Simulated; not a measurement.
# WSe₂: the γ surface of a lattice plane, part 2 of 2

Aim: map the energy of WSe₂ (P-6m2, No. 187; 6 atoms in the cell) over two coordinates, and find its wells, ridges and stiffness.

DFT LDA+D3(BJ), scalar-relativistic, plane waves, PAW.

**9. Grid point (3/12, 4/12) of the map's two axes**

Contents of input.yaml:

```yaml
crystal:
  lattice:
    - [-3.2070427331, 0.0, 0.0]
    - [-1.6035213665, -2.7773804779, 0.0]
    - [-1.3362678055, -0.9257934926, 13.4928484138]
  atoms:
    - { symbol: W, position: [-0.1875, -0.25, 0.75] }
    - { symbol: W, position: [-0.0625, -0.0833333333, 0.25] }
    - { symbol: Se, position: [0.1148309935, 0.0419968803, 0.8740093592] }
    - { symbol: Se, position: [0.2398309935, 0.2086635469, 0.3740093592] }
    - { symbol: Se, position: [0.3018356731, 0.2913364531, 0.1259906408] }
    - { symbol: Se, position: [0.1768356731, 0.1246697864, 0.6259906408] }
basis:
  ecutwfc: 420
kpoints:
  mp_grid: { grid: [10, 10, 2] }
hamiltonian:
  xc: lda
  pseudopotentials: { kind: paw, paw: { folder: soft_1 } }
  dispersion: d3bj
scf:
  occupations: { method: gaussian, width: 0.05 }
output:
  forces: true
  stress: true
  eigenvalues: true
```

The run is started by

```sh
> dft run input.yaml --threads 2 --pin off --max-ram 4096MiB --backend cpu --events-out ev --progress --plain --runs-dir out
```

The log of the run, cut to the lines that bear on the results:

```text
Warning: <dir> the record states the generating functional pbe (its physics header spells it `PBE`), which answers neither for hamiltonian.xc's functional nor for the lda family's — results may be inconsistent (PPs are generated against a specific XC)
[...]
Warning: the engine holds no damping parameters fitted to this dispersion correction and functional, so the run takes those fitted to pbe (hamiltonian.dispersion, under Limitations)
Warning: RAYON_NUM_THREADS=2 ignored (pool sized by the plan → 2); use --threads N
[...]
Pseudopotentials: kind: paw
Pseudopotential: W, paw, valence charge 14, recommended cutoff 420 eV (normal), <dir>
Pseudopotential: Se, paw, valence charge 16, recommended cutoff 420 eV (normal), <dir>
Functional definition: SPW92
[...]
Crystal: 6 atoms, lattice volume = 120.183 Å³
Basis set: ecut = 420 eV, 2383 PW (Γ)
Bands: 56, of which v1, the nominal top of the filled ones, is band 46 counted from 1 (45 counted from 0)
Symmetry: 1 space group operations
Space group: P1 (ITA 1), of the structure as read, at distance tolerance 4.9e-5 Å
k-points: 104 of 200 (time reversal used)
[...]
SCF iter   1: F=—  HF=-41802.274726 eV  |F-HF|=—  |Δ(HF+E_count)|=         —  Δρ=3.87e-2  dr2=7.99e0  ethr=3.10e-3  ⟨swp⟩=6.7  Hψ=21515  notcnv=0  defer=2
[...]
SCF iter  10: F=-41800.729762 eV  HF=-41800.729762 eV  |F-HF|=5.73e-8  |Δ(HF+E_count)|=   1.48e-7  Δρ=5.04e-6  dr2=6.35e-8  ethr=1.09e-10  ⟨swp⟩=10.6  Hψ=23499  notcnv=0
[...]
SCF converged after 10 iterations
Free energy (F): -41800.729762 eV
[...]
E sigma→0 (E₀):  -41800.729762 eV
Fermi energy:    12.790007 eV
[...]
--- Forces (eV/Å), atoms counted from 1 ---
  atom   1  W      0.00491611     0.00108565     0.05523201
  atom   2  W     -0.00432981    -0.00127156    -0.04377125
  atom   3  Se     0.01207913     0.00406292     0.21528309
  atom   4  Se     0.00149039     0.00011957    -0.00599312
  atom   5  Se    -0.01476678    -0.00374169    -0.22307230
  atom   6  Se     0.00060982    -0.00025474     0.00231788
[...]
--- Stress (GPa, compression-positive) ---
       -0.019805       0.037168      -0.098654
        0.037168      -0.014265      -0.026906
       -0.098654      -0.026906      -1.511740
  P = ⅓ Tr σ = -0.5153 GPa (-5.153 kbar)
--- Band table (eV; the first three rows and the last of 104) ---
[...]
```

It took 61 s on 2 threads of Arm Neoverse N1, shared host; peak memory 0.69 GiB.

That is −9.7 meV/Å² from the zero.

**10. Point (2/12, 3/12) of the map's two axes**

Contents of input.yaml:

```yaml
crystal:
  lattice:
    - [-3.2070427331, 0.0, 0.0]
    - [-1.6035213665, -2.7773804779, 0.0]
    - [-0.9353874638, -0.6943451195, 13.4928484138]
  atoms:
    - { symbol: W, position: [-0.125, -0.1875, 0.75] }
    - { symbol: W, position: [-0.0416666667, -0.0625, 0.25] }
    - { symbol: Se, position: [0.1876651068, 0.1148309935, 0.8740093592] }
    - { symbol: Se, position: [0.2709984401, 0.2398309935, 0.3740093592] }
    - { symbol: Se, position: [0.3123348932, 0.3018356731, 0.1259906408] }
    - { symbol: Se, position: [0.2290015599, 0.1768356731, 0.6259906408] }
basis:
  ecutwfc: 420
kpoints:
  mp_grid: { grid: [10, 10, 2] }
hamiltonian:
  xc: lda
  pseudopotentials: { kind: paw, paw: { folder: soft_1 } }
  dispersion: d3bj
scf:
  occupations: { method: gaussian, width: 0.05 }
output:
  forces: true
  stress: true
  eigenvalues: true
```

The run is started by

```sh
> dft run input.yaml --threads 2 --pin off --max-ram 4096MiB --backend cpu --events-out ev --progress --plain --runs-dir out
```

The log of the run, cut to the lines that bear on the results:

```text
Warning: <dir> the record states the generating functional pbe (its physics header spells it `PBE`), which answers neither for hamiltonian.xc's functional nor for the lda family's — results may be inconsistent (PPs are generated against a specific XC)
[...]
Warning: the engine holds no damping parameters fitted to this dispersion correction and functional, so the run takes those fitted to pbe (hamiltonian.dispersion, under Limitations)
Warning: RAYON_NUM_THREADS=2 ignored (pool sized by the plan → 2); use --threads N
[...]
[... 4 set-up lines as earlier in the session ...]
[...]
Crystal: 6 atoms, lattice volume = 120.183 Å³
Basis set: ecut = 420 eV, 2383 PW (Γ)
Bands: 56, of which v1, the nominal top of the filled ones, is band 46 counted from 1 (45 counted from 0)
[... 2 set-up lines as earlier in the session ...]
k-points: 104 of 200 (time reversal used)
[...]
SCF iter   1: F=—  HF=-41802.262070 eV  |F-HF|=—  |Δ(HF+E_count)|=         —  Δρ=3.88e-2  dr2=8.02e0  ethr=3.10e-3  ⟨swp⟩=6.7  Hψ=21464  notcnv=0  defer=1
[...]
SCF iter  10: F=-41800.711143 eV  HF=-41800.711143 eV  |F-HF|=2.35e-8  |Δ(HF+E_count)|=   1.33e-7  Δρ=4.27e-6  dr2=3.63e-8  ethr=1.09e-10  ⟨swp⟩=10.5  Hψ=23426  notcnv=0
[...]
SCF converged after 10 iterations
Free energy (F): -41800.711143 eV
[...]
E sigma→0 (E₀):  -41800.711143 eV
Fermi energy:    12.795059 eV
[...]
--- Forces (eV/Å), atoms counted from 1 ---
  atom   1  W      0.01326459     0.00870488     0.04273678
  atom   2  W     -0.01221365    -0.00876122    -0.03588227
  atom   3  Se     0.03651347     0.02678638     0.17055429
  atom   4  Se     0.00258986     0.00090435    -0.00454503
  atom   5  Se    -0.04095208    -0.02730182    -0.17519241
  atom   6  Se     0.00079553    -0.00033299     0.00232494
[...]
--- Stress (GPa, compression-positive) ---
        0.003497       0.062793      -0.281339
        0.062793      -0.018565      -0.195047
       -0.281339      -0.195047      -1.195334
  P = ⅓ Tr σ = -0.4035 GPa (-4.035 kbar)
--- Band table (eV; the first three rows and the last of 104) ---
[...]
```

Run time: 60 s. Hardware: 2 threads of Arm Neoverse N1, shared host; peak memory 0.69 GiB.

That is −7.6 meV/Å² from the zero.

**11. The run at (3/12, 3/12) of the map's two axes**

Contents of input.yaml:

```yaml
crystal:
  lattice:
    - [-3.2070427331, 0.0, 0.0]
    - [-1.6035213665, -2.7773804779, 0.0]
    - [-1.2026410249, -0.6943451195, 13.4928484138]
  atoms:
    - { symbol: W, position: [-0.1875, -0.1875, 0.75] }
    - { symbol: W, position: [-0.0625, -0.0625, 0.25] }
    - { symbol: Se, position: [0.1148309935, 0.1148309935, 0.8740093592] }
    - { symbol: Se, position: [0.2398309935, 0.2398309935, 0.3740093592] }
    - { symbol: Se, position: [0.3018356731, 0.3018356731, 0.1259906408] }
    - { symbol: Se, position: [0.1768356731, 0.1768356731, 0.6259906408] }
basis:
  ecutwfc: 420
kpoints:
  mp_grid: { grid: [10, 10, 2] }
hamiltonian:
  xc: lda
  pseudopotentials: { kind: paw, paw: { folder: soft_1 } }
  dispersion: d3bj
scf:
  occupations: { method: gaussian, width: 0.05 }
output:
  forces: true
  stress: true
  eigenvalues: true
```

The run is started by

```sh
> dft run input.yaml --threads 2 --pin off --max-ram 4096MiB --backend cpu --events-out ev --progress --plain --runs-dir out
```

The log of the run, cut to the lines that bear on the results:

```text
[...]
SCF converged after 10 iterations
Free energy (F): -41800.723020 eV
[...]
E sigma→0 (E₀):  -41800.723020 eV
Fermi energy:    12.791615 eV
[...]
--- Forces (eV/Å), atoms counted from 1 ---
  atom   1  W      0.00953317     0.00550398     0.05076430
  atom   2  W     -0.00892437    -0.00515249    -0.04095713
  atom   3  Se     0.02607738     0.01505578     0.19917051
  atom   4  Se     0.00193563     0.00111754    -0.00546030
  atom   5  Se    -0.02914113    -0.01682464    -0.20582788
  atom   6  Se     0.00051802     0.00029908     0.00230860
[...]
--- Stress (GPa, compression-positive) ---
        0.012783       0.044870      -0.201478
        0.044870      -0.039028      -0.116324
       -0.201478      -0.116324      -1.397694
  P = ⅓ Tr σ = -0.4746 GPa (-4.746 kbar)
--- Band table (eV; the first three rows and the last of 62) ---
[...]
```

It took 37 s on 2 threads of Arm Neoverse N1, shared host; peak memory 0.54 GiB.

On the map this point reads −9.0 meV/Å².

**12. All points together**

19 points were computed, 125 more follow by symmetry. Energies in meV/Å², from the perfect crystal:

```tsv
slide along a2 ↓, slide along a1 →	0/12	1/12	2/12	3/12	4/12	5/12	6/12	7/12	8/12	9/12	10/12	11/12
11/12	−0.6	−0.6	−1.8	−3.8	−6.0	−7.9	−9.0	−9.0	−7.9	−6.0	−3.8	−1.8
10/12	−2.4	−1.8	−2.4	−3.8	−5.7	−7.6	−9.0	−9.5	−9.0	−7.6	−5.7	−3.8
9/12	−4.6	−3.8	−3.8	−4.6	−6.0	−7.6	−9.0	−9.7	−9.7	−9.0	−7.6	−6.0
8/12	−6.8	−6.0	−5.7	−6.0	−6.8	−7.9	−9.0	−9.7	−10.0	−9.7	−9.0	−7.9
7/12	−8.4	−7.9	−7.6	−7.6	−7.9	−8.4	−9.0	−9.5	−9.7	−9.7	−9.5	−9.0
6/12	−9.0	−9.0	−9.0	−9.0	−9.0	−9.0	−9.0	−9.0	−9.0	−9.0	−9.0	−9.0
5/12	−8.4	−9.0	−9.5	−9.7	−9.7	−9.5	−9.0	−8.4	−7.9	−7.6	−7.6	−7.9
4/12	−6.8	−7.9	−9.0	−9.7	−10.0	−9.7	−9.0	−7.9	−6.8	−6.0	−5.7	−6.0
3/12	−4.6	−6.0	−7.6	−9.0	−9.7	−9.7	−9.0	−7.6	−6.0	−4.6	−3.8	−3.8
2/12	−2.4	−3.8	−5.7	−7.6	−9.0	−9.5	−9.0	−7.6	−5.7	−3.8	−2.4	−1.8
1/12	−0.6	−1.8	−3.8	−6.0	−7.9	−9.0	−9.0	−7.9	−6.0	−3.8	−1.8	−0.6
0/12	0.0	−0.6	−2.4	−4.6	−6.8	−8.4	−9.0	−8.4	−6.8	−4.6	−2.4	−0.6
```

On the same grid, largest force on an atom (eV/Å):

| slide along a2 ↓, slide along a1 → | 0/12 | 1/12 | 2/12 | 3/12 | 4/12 | 5/12 | 6/12 | 7/12 | 8/12 | 9/12 | 10/12 | 11/12 |
| --- | --- | --- | --- | --- | --- | --- | --- | --- | --- | --- | --- | --- |
| 11/12 | 0.04 | 0.04 | 0.07 | 0.11 | 0.15 | 0.19 | 0.20 | 0.20 | 0.19 | 0.15 | 0.11 | 0.07 |
| 10/12 | 0.08 | 0.07 | 0.08 | 0.11 | 0.15 | 0.18 | 0.21 | 0.22 | 0.21 | 0.18 | 0.15 | 0.11 |
| 9/12 | 0.12 | 0.11 | 0.11 | 0.12 | 0.15 | 0.18 | 0.21 | 0.22 | 0.22 | 0.21 | 0.18 | 0.15 |
| 8/12 | 0.16 | 0.15 | 0.15 | 0.15 | 0.16 | 0.19 | 0.21 | 0.22 | 0.23 | 0.22 | 0.21 | 0.19 |
| 7/12 | 0.19 | 0.19 | 0.18 | 0.18 | 0.19 | 0.19 | 0.20 | 0.22 | 0.22 | 0.22 | 0.22 | 0.20 |
| 6/12 | 0.20 | 0.20 | 0.21 | 0.21 | 0.21 | 0.20 | 0.20 | 0.20 | 0.21 | 0.21 | 0.21 | 0.20 |
| 5/12 | 0.19 | 0.20 | 0.22 | 0.22 | 0.22 | 0.22 | 0.20 | 0.19 | 0.19 | 0.18 | 0.18 | 0.19 |
| 4/12 | 0.16 | 0.19 | 0.21 | 0.22 | 0.23 | 0.22 | 0.21 | 0.19 | 0.16 | 0.15 | 0.15 | 0.15 |
| 3/12 | 0.12 | 0.15 | 0.18 | 0.21 | 0.22 | 0.22 | 0.21 | 0.18 | 0.15 | 0.12 | 0.11 | 0.11 |
| 2/12 | 0.08 | 0.11 | 0.15 | 0.18 | 0.21 | 0.22 | 0.21 | 0.18 | 0.15 | 0.11 | 0.08 | 0.07 |
| 1/12 | 0.04 | 0.07 | 0.11 | 0.15 | 0.19 | 0.20 | 0.20 | 0.19 | 0.15 | 0.11 | 0.07 | 0.04 |
| 0/12 | 0.00 | 0.04 | 0.08 | 0.12 | 0.16 | 0.19 | 0.20 | 0.19 | 0.16 | 0.12 | 0.08 | 0.04 |

The pressure (GPa) at each point:

```tsv
slide along a2 ↓, slide along a1 →	0/12	1/12	2/12	3/12	4/12	5/12	6/12	7/12	8/12	9/12	10/12	11/12
11/12	−0.03	−0.03	−0.10	−0.20	−0.32	−0.42	−0.47	−0.47	−0.42	−0.32	−0.20	−0.10
10/12	−0.12	−0.10	−0.12	−0.20	−0.30	−0.40	−0.47	−0.50	−0.47	−0.40	−0.30	−0.20
9/12	−0.24	−0.20	−0.20	−0.24	−0.32	−0.40	−0.47	−0.52	−0.52	−0.47	−0.40	−0.32
8/12	−0.36	−0.32	−0.30	−0.32	−0.36	−0.42	−0.47	−0.52	−0.53	−0.52	−0.47	−0.42
7/12	−0.44	−0.42	−0.40	−0.40	−0.42	−0.44	−0.47	−0.50	−0.52	−0.52	−0.50	−0.47
6/12	−0.47	−0.47	−0.47	−0.47	−0.47	−0.47	−0.47	−0.47	−0.47	−0.47	−0.47	−0.47
5/12	−0.44	−0.47	−0.50	−0.52	−0.52	−0.50	−0.47	−0.44	−0.42	−0.40	−0.40	−0.42
4/12	−0.36	−0.42	−0.47	−0.52	−0.53	−0.52	−0.47	−0.42	−0.36	−0.32	−0.30	−0.32
3/12	−0.24	−0.32	−0.40	−0.47	−0.52	−0.52	−0.47	−0.40	−0.32	−0.24	−0.20	−0.20
2/12	−0.12	−0.20	−0.30	−0.40	−0.47	−0.50	−0.47	−0.40	−0.30	−0.20	−0.12	−0.10
1/12	−0.03	−0.10	−0.20	−0.32	−0.42	−0.47	−0.47	−0.42	−0.32	−0.20	−0.10	−0.03
0/12	0.00	−0.03	−0.12	−0.24	−0.36	−0.44	−0.47	−0.44	−0.36	−0.24	−0.12	−0.03
```

Energy (meV/Å²) at eleven even steps along the easiest path on the interpolated surface, from (4/12, 4/12) of the map's two axes: −10.0, −9.9, −9.7, −9.3, −9.1, −9.0, −9.0, −9.2, −9.6, −9.8, −10.0.

**13. What came out**

This closing draws on all 2 parts.

```
                                          quantity                                                                                                                 value
                                      lowest point                                                                      (4/12, 4/12) of the map's two axes, −10.0 meV/Å²
                            highest computed point                                                      (0/12, 0/12) of the map's two axes, 10.0 meV/Å² above the lowest
                   largest force on an atom (eV/Å)    0.00 at (0/12, 0/12) of the map's two axes to 0.23 at (4/12, 4/12) of the map's two axes; 0.23 at the lowest point
                                    pressure (GPa)  −0.53 at (4/12, 4/12) of the map's two axes to 0.00 at (0/12, 0/12) of the map's two axes; −0.53 at the lowest point
                               time for all points                                                                                      15 min on 2 threads, shared host
step 3, run with ecutwfc left out (against step 2)                                                                                                          0.0 meV/atom
```

The lowest computed point is at (4/12, 4/12) of the map's two axes, −10.0 meV/Å² from the perfect crystal; the map holds 2 wells of about this depth. The grid shows no well of another kind. The highest computed point, (0/12, 0/12) of the map's two axes, lies 10.0 meV/Å² above the lowest. On the interpolated surface the easiest way out of the lowest well to a well of the same energy at (8/12, 8/12) of the map's two axes passes a barrier of about 1 meV/Å². These runs have no spin-orbit coupling; with W it would split and shift bands.
